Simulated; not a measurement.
# SiGeS (triplet): wB97M-V, B2PLYP, RPA-PBE over vertical spin and charge gaps and displaced geometries, cc-pVDZ

How well do these functionals follow the top wave-function level for SiGeS (triplet) over vertical spin and charge gaps and displaced geometries?

The runs use an electronic-structure code, Gaussian basis; cc-pVDZ, all electrons in the functionals, frozen cores in the correlation of double hybrids and RPA.

To be run: wB97M-V, B2PLYP, RPA-PBE, at charge 0, triplet; charge 0, singlet; charge 0, quintet; charge 1, doublet; charge 1, quartet; displaced geometry v1; displaced geometry v2.

26 further runs of the same task are left out: 2 for a known fault of the program, 12 that didn't finish, 12 set aside as unsound or not needed.

**1. What is computed**

The geometry is a PBE0/def2-TZVP stationary point (not a proven minimum). No spin-orbit coupling is included. The filled d shell of Ge may be among the frozen orbitals whatever the setting's name suggests; the logs give the count.

3 atoms, charge 0, spin multiplicity 3.

Atoms are counted from 1 here; the program's logs count them from 0.

Bond lengths: Ge1–Si2 2.313 Å, Si2–S3 1.935 Å. Angles: Ge1–Si2–S3 180.0°.

No dispersion term is added; wB97M-V holds VV10 nonlocal correlation.

The geometry shown and the zero of energy belong to the point charge 0, triplet. The yardstick, UCCSDT(Q), and other wave-function levels (R restricted, U unrestricted, valence and pair active spaces) come from earlier runs.

**2. wB97M-V, charge 0, triplet**

in.yaml reads:

```yaml
crystal:
  periodic: [false, false, false]
  atoms:
    - {symbol: Ge, position_ang: [0.000000, 0.000000, 2.186933]}
    - {symbol: Si, position_ang: [0.000000, 0.000000, -0.125967]}
    - {symbol: S, position_ang: [0.000000, 0.000000, -2.060967]}
basis:
  gaussian: {orbitals: cc-pVDZ}
magnetization: {spin_polarized: true, initial_magnetization: 2}
hamiltonian: {xc: {name: wB97M-V}}
output: {orbitals: {seedname: orbitals}}
```

Launch:

```bash
dft run in.yaml --threads 1 --pin off --events-out ev --progress --plain --max-ram 2393MiB
```

The program printed, shortened:

```text
Functional definition: wB97M-V
  name "wB97M-V"
  cite "Mardirossian & Head-Gordon, J. Chem. Phys. 144, 214110 (2016) doi:10.1063/1.4952647"
  cite "Becke, J. Chem. Phys. 107, 8554 (1997) doi:10.1063/1.475007"
  cite "Vydrov & Van Voorhis, J. Chem. Phys. 133, 244103 (2010) doi:10.1063/1.3521275"
  # Of w^i u^j: cxij and so on, Table III.
[...]
  gx(w, u) = 1 - cx + cx01*u + cx10*w
  gss(w, u) = css00 + css04*u^4 + css10*w + css20*w^2 + css43*w^4*u^3
  gos(w, u) = cos00 + cos10*w + (cos20 + cos21*u)*w^2 + (cos60 + cos61*u)*w^6
[...]
      + integral(e_c_pw_mod_opposite_spin*gos(b97_w_opposite, b97_u_opposite)) + vv10(b, c)
706 factors; integrals over basis functions are off by at most 7.8e-4 eV
194 factors; integrals over basis functions are off by at most 8.8e-6 eV
[...]
mean field -75225.56494822 eV, -2764.4885221280 hartree, gradient 6.3e-5 eV, S^2 2.008151; 0 other end points of the search recorded, 0 dependent functions left out
reference -75225.56497958 eV, -2764.4885232801 hartree; 32, 30 occupied and 31, 33 virtual orbitals, 706 factors
Total energy: -75225.56497958 eV, -2764.4885232801 hartree
```

It took 32 s on 1 thread of Arm Neoverse N1, shared host; peak memory 0.3 GiB.

From the report: ⟨S²⟩ of the determinant 2.008 (pure triplet: 2.00).

**3. wB97M-V, charge 0, singlet**

in.yaml, as its differences from that of step 2:

```diff
@@ -8,4 +8,4 @@
   gaussian: {orbitals: cc-pVDZ}
-magnetization: {spin_polarized: true, initial_magnetization: 2}
+magnetization: {spin_polarized: true, initial_magnetization: 0}
 hamiltonian: {xc: {name: wB97M-V}}
-output: {orbitals: {seedname: orbitals}}
+output: {forces: true, orbitals: {seedname: orbitals}}
```

The command is unchanged.

The program printed, shortened:

```text
Functional definition: wB97M-V
  name "wB97M-V"
  cite "Mardirossian & Head-Gordon, J. Chem. Phys. 144, 214110 (2016) doi:10.1063/1.4952647"
  cite "Becke, J. Chem. Phys. 107, 8554 (1997) doi:10.1063/1.475007"
  cite "Vydrov & Van Voorhis, J. Chem. Phys. 133, 244103 (2010) doi:10.1063/1.3521275"
  # Of w^i u^j: cxij and so on, Table III.
[...]
  gx(w, u) = 1 - cx + cx01*u + cx10*w
  gss(w, u) = css00 + css04*u^4 + css10*w + css20*w^2 + css43*w^4*u^3
  gos(w, u) = cos00 + cos10*w + (cos20 + cos21*u)*w^2 + (cos60 + cos61*u)*w^6
[...]
      + integral(e_c_pw_mod_opposite_spin*gos(b97_w_opposite, b97_u_opposite)) + vv10(b, c)
706 factors; integrals over basis functions are off by at most 7.8e-4 eV
194 factors; integrals over basis functions are off by at most 8.8e-6 eV
[...]
mean field -75225.33733289 eV, -2764.4801574186 hartree, gradient 2.2e-5 eV, S^2 1.007769; 5 other end points of the search recorded, 0 dependent functions left out
[...]
reference -75225.33736446 eV, -2764.4801585790 hartree; 31, 31 occupied and 32, 32 virtual orbitals, 706 factors
Total energy: -75225.33736446 eV, -2764.4801585790 hartree
Atom 0 at     0.000000     0.000000     2.186933 Å, force    -0.000000     0.000000     0.192418 eV/Å
Atom 1 at     0.000000     0.000000    -0.125967 Å, force     0.000000     0.000000     0.169338 eV/Å
Atom 2 at     0.000000     0.000000    -2.060967 Å, force     0.000000    -0.000000    -0.361756 eV/Å
Dipole moment:     0.000000    -0.000000     0.357499 e Å
```

Wall time 88 s (1 thread of Arm Neoverse N1, shared host); peak memory 0.32 GiB.

From the report: ⟨S²⟩ of the determinant 1.008 (pure singlet: 0.00). The determinant is far from a pure spin state, so its energy mixes those of several spin states (harmless only where they are near-degenerate, as at dissociation).

From charge 0, triplet: +227.6 meV.

**4. wB97M-V, charge 0, quintet**

in.yaml, as its differences from that of step 3:

```diff
@@ -8,4 +8,4 @@
   gaussian: {orbitals: cc-pVDZ}
-magnetization: {spin_polarized: true, initial_magnetization: 0}
+magnetization: {spin_polarized: true, initial_magnetization: 4}
 hamiltonian: {xc: {name: wB97M-V}}
-output: {forces: true, orbitals: {seedname: orbitals}}
+output: {orbitals: {seedname: orbitals}}
```

The command is unchanged.

The program printed, shortened:

```text
Functional definition: wB97M-V
  name "wB97M-V"
  cite "Mardirossian & Head-Gordon, J. Chem. Phys. 144, 214110 (2016) doi:10.1063/1.4952647"
  cite "Becke, J. Chem. Phys. 107, 8554 (1997) doi:10.1063/1.475007"
  cite "Vydrov & Van Voorhis, J. Chem. Phys. 133, 244103 (2010) doi:10.1063/1.3521275"
  # Of w^i u^j: cxij and so on, Table III.
[...]
  gx(w, u) = 1 - cx + cx01*u + cx10*w
  gss(w, u) = css00 + css04*u^4 + css10*w + css20*w^2 + css43*w^4*u^3
  gos(w, u) = cos00 + cos10*w + (cos20 + cos21*u)*w^2 + (cos60 + cos61*u)*w^6
[...]
      + integral(e_c_pw_mod_opposite_spin*gos(b97_w_opposite, b97_u_opposite)) + vv10(b, c)
706 factors; integrals over basis functions are off by at most 7.8e-4 eV
194 factors; integrals over basis functions are off by at most 8.8e-6 eV
[...]
mean field -75221.07412529 eV, -2764.3234874293 hartree, gradient 2.0e-6 eV, S^2 6.008046; 5 other end points of the search recorded, 0 dependent functions left out
reference -75221.07415572 eV, -2764.3234885473 hartree; 33, 29 occupied and 30, 34 virtual orbitals, 706 factors
Total energy: -75221.07415572 eV, -2764.3234885473 hartree
```

It took 2.4 min on 1 thread of Arm Neoverse N1, shared host; peak memory 0.34 GiB.

From the report: ⟨S²⟩ of the determinant 6.008 (pure quintet: 6.00).

From charge 0, triplet: +4490.8 meV.

**5. wB97M-V, charge 1, doublet**

in.yaml, as its differences from that of step 4:

```diff
@@ -8,3 +8,4 @@
   gaussian: {orbitals: cc-pVDZ}
-magnetization: {spin_polarized: true, initial_magnetization: 4}
+total_charge: 1
+magnetization: {spin_polarized: true, initial_magnetization: 1}
 hamiltonian: {xc: {name: wB97M-V}}
```

The command is unchanged.

The program printed, shortened:

```text
Functional definition: wB97M-V
  name "wB97M-V"
  cite "Mardirossian & Head-Gordon, J. Chem. Phys. 144, 214110 (2016) doi:10.1063/1.4952647"
  cite "Becke, J. Chem. Phys. 107, 8554 (1997) doi:10.1063/1.475007"
  cite "Vydrov & Van Voorhis, J. Chem. Phys. 133, 244103 (2010) doi:10.1063/1.3521275"
  # Of w^i u^j: cxij and so on, Table III.
[...]
  gx(w, u) = 1 - cx + cx01*u + cx10*w
  gss(w, u) = css00 + css04*u^4 + css10*w + css20*w^2 + css43*w^4*u^3
  gos(w, u) = cos00 + cos10*w + (cos20 + cos21*u)*w^2 + (cos60 + cos61*u)*w^6
[...]
      + integral(e_c_pw_mod_opposite_spin*gos(b97_w_opposite, b97_u_opposite)) + vv10(b, c)
706 factors; integrals over basis functions are off by at most 7.8e-4 eV
194 factors; integrals over basis functions are off by at most 8.8e-6 eV
[...]
mean field -75217.43773493 eV, -2764.1898525484 hartree, gradient 2.6e-5 eV, S^2 0.755835; 2 other end points of the search recorded, 0 dependent functions left out
reference -75217.43776849 eV, -2764.1898537815 hartree; 31, 30 occupied and 32, 33 virtual orbitals, 706 factors
Total energy: -75217.43776849 eV, -2764.1898537815 hartree
```

Run time: 39 s. Hardware: 1 thread of Arm Neoverse N1, shared host; peak memory 0.3 GiB.

From the report: ⟨S²⟩ of the determinant 0.756 (pure doublet: 0.75).

From charge 0, triplet: +8127.2 meV.

**6. wB97M-V, charge 1, quartet**

in.yaml, as its differences from that of step 5:

```diff
@@ -9,4 +9,4 @@
 total_charge: 1
-magnetization: {spin_polarized: true, initial_magnetization: 1}
+magnetization: {spin_polarized: true, initial_magnetization: 3}
 hamiltonian: {xc: {name: wB97M-V}}
-output: {orbitals: {seedname: orbitals}}
+output: {forces: true, orbitals: {seedname: orbitals}}
```

Same command.

The program printed, shortened:

```text
Functional definition: wB97M-V
  name "wB97M-V"
  cite "Mardirossian & Head-Gordon, J. Chem. Phys. 144, 214110 (2016) doi:10.1063/1.4952647"
  cite "Becke, J. Chem. Phys. 107, 8554 (1997) doi:10.1063/1.475007"
  cite "Vydrov & Van Voorhis, J. Chem. Phys. 133, 244103 (2010) doi:10.1063/1.3521275"
  # Of w^i u^j: cxij and so on, Table III.
[...]
  gx(w, u) = 1 - cx + cx01*u + cx10*w
  gss(w, u) = css00 + css04*u^4 + css10*w + css20*w^2 + css43*w^4*u^3
  gos(w, u) = cos00 + cos10*w + (cos20 + cos21*u)*w^2 + (cos60 + cos61*u)*w^6
[...]
      + integral(e_c_pw_mod_opposite_spin*gos(b97_w_opposite, b97_u_opposite)) + vv10(b, c)
706 factors; integrals over basis functions are off by at most 7.8e-4 eV
194 factors; integrals over basis functions are off by at most 8.8e-6 eV
[...]
mean field -75215.46152702 eV, -2764.1172282469 hartree, gradient 6.4e-7 eV, S^2 3.764494; 1 other end points of the search recorded, 0 dependent functions left out
[...]
reference -75215.46155950 eV, -2764.1172294407 hartree; 32, 29 occupied and 31, 34 virtual orbitals, 706 factors
Total energy: -75215.46155950 eV, -2764.1172294407 hartree
Atom 0 at     0.000000     0.000000     2.186933 Å, force    -0.000000     0.000000    -0.526944 eV/Å
Atom 1 at     0.000000     0.000000    -0.125967 Å, force     0.000000     0.000000     0.364579 eV/Å
Atom 2 at     0.000000     0.000000    -2.060967 Å, force     0.000000    -0.000000     0.162365 eV/Å
Dipole moment:     0.000000    -0.000000     0.360590 e Å
```

Wall time 68 s (1 thread of Arm Neoverse N1, shared host); peak memory 0.32 GiB.

From the report: ⟨S²⟩ of the determinant 3.764 (pure quartet: 3.75).

From charge 0, triplet: +10103.4 meV.

**7. wB97M-V, displaced geometry v1**

in.yaml reads:

```yaml
crystal:
  periodic: [false, false, false]
  atoms:
    - {symbol: Ge, position_ang: [-0.015433, -0.009008, 2.208573]}
    - {symbol: Si, position_ang: [-0.016266, -0.025151, -0.115480]}
    - {symbol: S, position_ang: [0.031698, 0.034159, -2.093093]}
basis:
  gaussian: {orbitals: cc-pVDZ}
magnetization: {spin_polarized: true, initial_magnetization: 2}
hamiltonian: {xc: {name: wB97M-V}}
output: {orbitals: {seedname: orbitals}}
```

Launched as before.

The program printed, shortened:

```text
Functional definition: wB97M-V
  name "wB97M-V"
  cite "Mardirossian & Head-Gordon, J. Chem. Phys. 144, 214110 (2016) doi:10.1063/1.4952647"
  cite "Becke, J. Chem. Phys. 107, 8554 (1997) doi:10.1063/1.475007"
  cite "Vydrov & Van Voorhis, J. Chem. Phys. 133, 244103 (2010) doi:10.1063/1.3521275"
  # Of w^i u^j: cxij and so on, Table III.
[...]
  gx(w, u) = 1 - cx + cx01*u + cx10*w
  gss(w, u) = css00 + css04*u^4 + css10*w + css20*w^2 + css43*w^4*u^3
  gos(w, u) = cos00 + cos10*w + (cos20 + cos21*u)*w^2 + (cos60 + cos61*u)*w^6
[...]
      + integral(e_c_pw_mod_opposite_spin*gos(b97_w_opposite, b97_u_opposite)) + vv10(b, c)
706 factors; integrals over basis functions are off by at most 7.7e-4 eV
195 factors; integrals over basis functions are off by at most 8.8e-6 eV
[...]
mean field -75225.54959469 eV, -2764.4879578961 hartree, gradient 4.3e-5 eV, S^2 2.009067; 0 other end points of the search recorded, 0 dependent functions left out
reference -75225.54962619 eV, -2764.4879590536 hartree; 32, 30 occupied and 31, 33 virtual orbitals, 706 factors
Total energy: -75225.54962619 eV, -2764.4879590536 hartree
```

It took 34 s on 1 thread of Arm Neoverse N1, shared host; peak memory 0.3 GiB.

From the report: ⟨S²⟩ of the determinant 2.009 (pure triplet: 2.00).

From charge 0, triplet: +15.4 meV.

**8. wB97M-V, displaced geometry v2**

in.yaml reads:

```yaml
crystal:
  periodic: [false, false, false]
  atoms:
    - {symbol: Ge, position_ang: [0.084376, 0.005225, 2.181931]}
    - {symbol: Si, position_ang: [-0.080498, 0.013599, -0.119375]}
    - {symbol: S, position_ang: [-0.003878, -0.018825, -2.062556]}
basis:
  gaussian: {orbitals: cc-pVDZ}
magnetization: {spin_polarized: true, initial_magnetization: 2}
hamiltonian: {xc: {name: wB97M-V}}
output: {orbitals: {seedname: orbitals}}
```

Same command.

The program printed, shortened:

```text
Functional definition: wB97M-V
  name "wB97M-V"
  cite "Mardirossian & Head-Gordon, J. Chem. Phys. 144, 214110 (2016) doi:10.1063/1.4952647"
  cite "Becke, J. Chem. Phys. 107, 8554 (1997) doi:10.1063/1.475007"
  cite "Vydrov & Van Voorhis, J. Chem. Phys. 133, 244103 (2010) doi:10.1063/1.3521275"
  # Of w^i u^j: cxij and so on, Table III.
[...]
  gx(w, u) = 1 - cx + cx01*u + cx10*w
  gss(w, u) = css00 + css04*u^4 + css10*w + css20*w^2 + css43*w^4*u^3
  gos(w, u) = cos00 + cos10*w + (cos20 + cos21*u)*w^2 + (cos60 + cos61*u)*w^6
[...]
      + integral(e_c_pw_mod_opposite_spin*gos(b97_w_opposite, b97_u_opposite)) + vv10(b, c)
706 factors; integrals over basis functions are off by at most 7.8e-4 eV
195 factors; integrals over basis functions are off by at most 8.7e-6 eV
[...]
mean field -75225.55917541 eV, -2764.4883099809 hartree, gradient 8.2e-5 eV, S^2 2.008554; 0 other end points of the search recorded, 0 dependent functions left out
reference -75225.55920675 eV, -2764.4883111328 hartree; 32, 30 occupied and 31, 33 virtual orbitals, 706 factors
Total energy: -75225.55920675 eV, -2764.4883111328 hartree
```

It took 32 s on 1 thread of Arm Neoverse N1, shared host; peak memory 0.3 GiB.

From the report: ⟨S²⟩ of the determinant 2.009 (pure triplet: 2.00).

From charge 0, triplet: +5.8 meV.

**9. B2PLYP, charge 0, triplet**

in.yaml reads:

```yaml
crystal:
  periodic: [false, false, false]
  atoms:
    - {symbol: Ge, position_ang: [0.000000, 0.000000, 2.186933]}
    - {symbol: Si, position_ang: [0.000000, 0.000000, -0.125967]}
    - {symbol: S, position_ang: [0.000000, 0.000000, -2.060967]}
basis:
  gaussian: {orbitals: cc-pVDZ}
magnetization: {spin_polarized: true, initial_magnetization: 2}
hamiltonian: {xc: {name: B2PLYP}}
correlation: {electrons: outside_noble_gas}
```

Same command.

The program printed, shortened:

```text
Functional definition: B2PLYP
  name "B2PLYP"
  cite "Grimme, J. Chem. Phys. 124, 034108 (2006) doi:10.1063/1.2148954"
  cite "Becke, Phys. Rev. A 38, 3098 (1988) doi:10.1103/PhysRevA.38.3098"
  cite "Lee, Yang & Parr, Phys. Rev. B 37, 785 (1988) doi:10.1103/PhysRevB.37.785"
[...]
706 factors; integrals over basis functions are off by at most 7.8e-4 eV
[...]
mean field -75208.64429166 eV, -2763.8666994683 hartree, gradient 5.3e-6 eV, S^2 2.011576; 0 other end points of the search recorded, 0 dependent functions left out
24 core orbitals not correlated: weight in the atoms' cores, before any rotation towards them, 0.999 or more for the frozen orbitals, at most 0.000 for the correlated occupied ones
reference -75208.64442223 eV, -2763.8667042669 hartree; 8, 6 occupied and 31, 33 virtual orbitals, 706 factors
second order -9.37214246 eV of doubles, -0.00000000 eV of singles
Total energy: -75211.17490070 eV, -2763.9596976352 hartree
```

Wall time 9 s (1 thread of Arm Neoverse N1, shared host).

From the report: ⟨S²⟩ of the determinant 2.012 (pure triplet: 2.00).

**10. B2PLYP, charge 0, singlet**

in.yaml, as its differences from that of step 9:

```diff
@@ -8,3 +8,3 @@
   gaussian: {orbitals: cc-pVDZ}
-magnetization: {spin_polarized: true, initial_magnetization: 2}
+magnetization: {spin_polarized: true, initial_magnetization: 0}
 hamiltonian: {xc: {name: B2PLYP}}
```

Launched as before.

The program printed, shortened:

```text
Functional definition: B2PLYP
  name "B2PLYP"
  cite "Grimme, J. Chem. Phys. 124, 034108 (2006) doi:10.1063/1.2148954"
  cite "Becke, Phys. Rev. A 38, 3098 (1988) doi:10.1103/PhysRevA.38.3098"
  cite "Lee, Yang & Parr, Phys. Rev. B 37, 785 (1988) doi:10.1103/PhysRevB.37.785"
[...]
706 factors; integrals over basis functions are off by at most 7.8e-4 eV
[...]
mean field -75208.43536483 eV, -2763.8590215489 hartree, gradient 4.0e-6 eV, S^2 1.010190; 7 other end points of the search recorded, 0 dependent functions left out
24 core orbitals not correlated: weight in the atoms' cores, before any rotation towards them, 1.000 or more for the frozen orbitals, at most 0.000 for the correlated occupied ones
reference -75208.43549481 eV, -2763.8590263258 hartree; 7, 7 occupied and 32, 32 virtual orbitals, 706 factors
second order -9.42395076 eV of doubles, -0.00000000 eV of singles
Total energy: -75210.97996152 eV, -2763.9525337525 hartree
```

It took 30 s on 1 thread of Arm Neoverse N1, shared host.

From the report: ⟨S²⟩ of the determinant 1.010 (pure singlet: 0.00). The determinant is far from a pure spin state, so its energy mixes those of several spin states (harmless only where they are near-degenerate, as at dissociation).

From charge 0, triplet: +194.9 meV.

**11. B2PLYP, charge 0, quintet**

in.yaml, as its differences from that of step 10:

```diff
@@ -8,3 +8,3 @@
   gaussian: {orbitals: cc-pVDZ}
-magnetization: {spin_polarized: true, initial_magnetization: 0}
+magnetization: {spin_polarized: true, initial_magnetization: 4}
 hamiltonian: {xc: {name: B2PLYP}}
```

The command is unchanged.

The program printed, shortened:

```text
Functional definition: B2PLYP
  name "B2PLYP"
  cite "Grimme, J. Chem. Phys. 124, 034108 (2006) doi:10.1063/1.2148954"
  cite "Becke, Phys. Rev. A 38, 3098 (1988) doi:10.1103/PhysRevA.38.3098"
  cite "Lee, Yang & Parr, Phys. Rev. B 37, 785 (1988) doi:10.1103/PhysRevB.37.785"
[...]
706 factors; integrals over basis functions are off by at most 7.8e-4 eV
[...]
mean field -75204.59417660 eV, -2763.7178604853 hartree, gradient 4.8e-7 eV, S^2 6.033285; 17 other end points of the search recorded, 0 dependent functions left out
24 core orbitals not correlated: weight in the atoms' cores, before any rotation towards them, 0.999 or more for the frozen orbitals, at most 0.000 for the correlated occupied ones
reference -75204.59430576 eV, -2763.7178652317 hartree; 9, 5 occupied and 30, 34 virtual orbitals, 706 factors
second order -7.63048045 eV of doubles, -0.00000000 eV of singles
Total energy: -75206.65453548 eV, -2763.7935772775 hartree
```

It took 67 s on 1 thread of Arm Neoverse N1, shared host.

From the report: ⟨S²⟩ of the determinant 6.033 (pure quintet: 6.00).

From charge 0, triplet: +4520.4 meV.

**12. B2PLYP, charge 1, doublet**

in.yaml, as its differences from that of step 11:

```diff
@@ -8,3 +8,4 @@
   gaussian: {orbitals: cc-pVDZ}
-magnetization: {spin_polarized: true, initial_magnetization: 4}
+total_charge: 1
+magnetization: {spin_polarized: true, initial_magnetization: 1}
 hamiltonian: {xc: {name: B2PLYP}}
```

The command is unchanged.

The program printed, shortened:

```text
Functional definition: B2PLYP
  name "B2PLYP"
  cite "Grimme, J. Chem. Phys. 124, 034108 (2006) doi:10.1063/1.2148954"
  cite "Becke, Phys. Rev. A 38, 3098 (1988) doi:10.1103/PhysRevA.38.3098"
  cite "Lee, Yang & Parr, Phys. Rev. B 37, 785 (1988) doi:10.1103/PhysRevB.37.785"
[...]
706 factors; integrals over basis functions are off by at most 7.8e-4 eV
[...]
mean field -75200.65393983 eV, -2763.5730594546 hartree, gradient 6.4e-6 eV, S^2 0.759521; 8 other end points of the search recorded, 0 dependent functions left out
24 core orbitals not correlated: weight in the atoms' cores, before any rotation towards them, 1.000 or more for the frozen orbitals, at most 0.000 for the correlated occupied ones
reference -75200.65407261 eV, -2763.5730643345 hartree; 7, 6 occupied and 32, 33 virtual orbitals, 706 factors
second order -9.38107833 eV of doubles, -0.00000000 eV of singles
Total energy: -75203.18696376 eV, -2763.6661463673 hartree
```

Wall time 27 s (1 thread of Arm Neoverse N1, shared host).

From the report: ⟨S²⟩ of the determinant 0.760 (pure doublet: 0.75).

From charge 0, triplet: +7987.9 meV.

**13. B2PLYP, charge 1, quartet**

in.yaml, as its differences from that of step 12:

```diff
@@ -9,3 +9,3 @@
 total_charge: 1
-magnetization: {spin_polarized: true, initial_magnetization: 1}
+magnetization: {spin_polarized: true, initial_magnetization: 3}
 hamiltonian: {xc: {name: B2PLYP}}
```

The command is unchanged.

The program printed, shortened:

```text
Functional definition: B2PLYP
  name "B2PLYP"
  cite "Grimme, J. Chem. Phys. 124, 034108 (2006) doi:10.1063/1.2148954"
  cite "Becke, Phys. Rev. A 38, 3098 (1988) doi:10.1103/PhysRevA.38.3098"
  cite "Lee, Yang & Parr, Phys. Rev. B 37, 785 (1988) doi:10.1103/PhysRevB.37.785"
[...]
706 factors; integrals over basis functions are off by at most 7.8e-4 eV
[...]
mean field -75199.15327596 eV, -2763.5179110747 hartree, gradient 5.4e-6 eV, S^2 3.767553; 10 other end points of the search recorded, 0 dependent functions left out
24 core orbitals not correlated: weight in the atoms' cores, before any rotation towards them, 1.000 or more for the frozen orbitals, at most 0.000 for the correlated occupied ones
reference -75199.15340842 eV, -2763.5179159425 hartree; 8, 5 occupied and 31, 34 virtual orbitals, 706 factors
second order -7.81941741 eV of doubles, -0.00000000 eV of singles
Total energy: -75201.26465112 eV, -2763.5955026807 hartree
```

Wall time 35 s (1 thread of Arm Neoverse N1, shared host).

From the report: ⟨S²⟩ of the determinant 3.768 (pure quartet: 3.75).

From charge 0, triplet: +9910.2 meV.

(Part 1 of 2 ends here.)
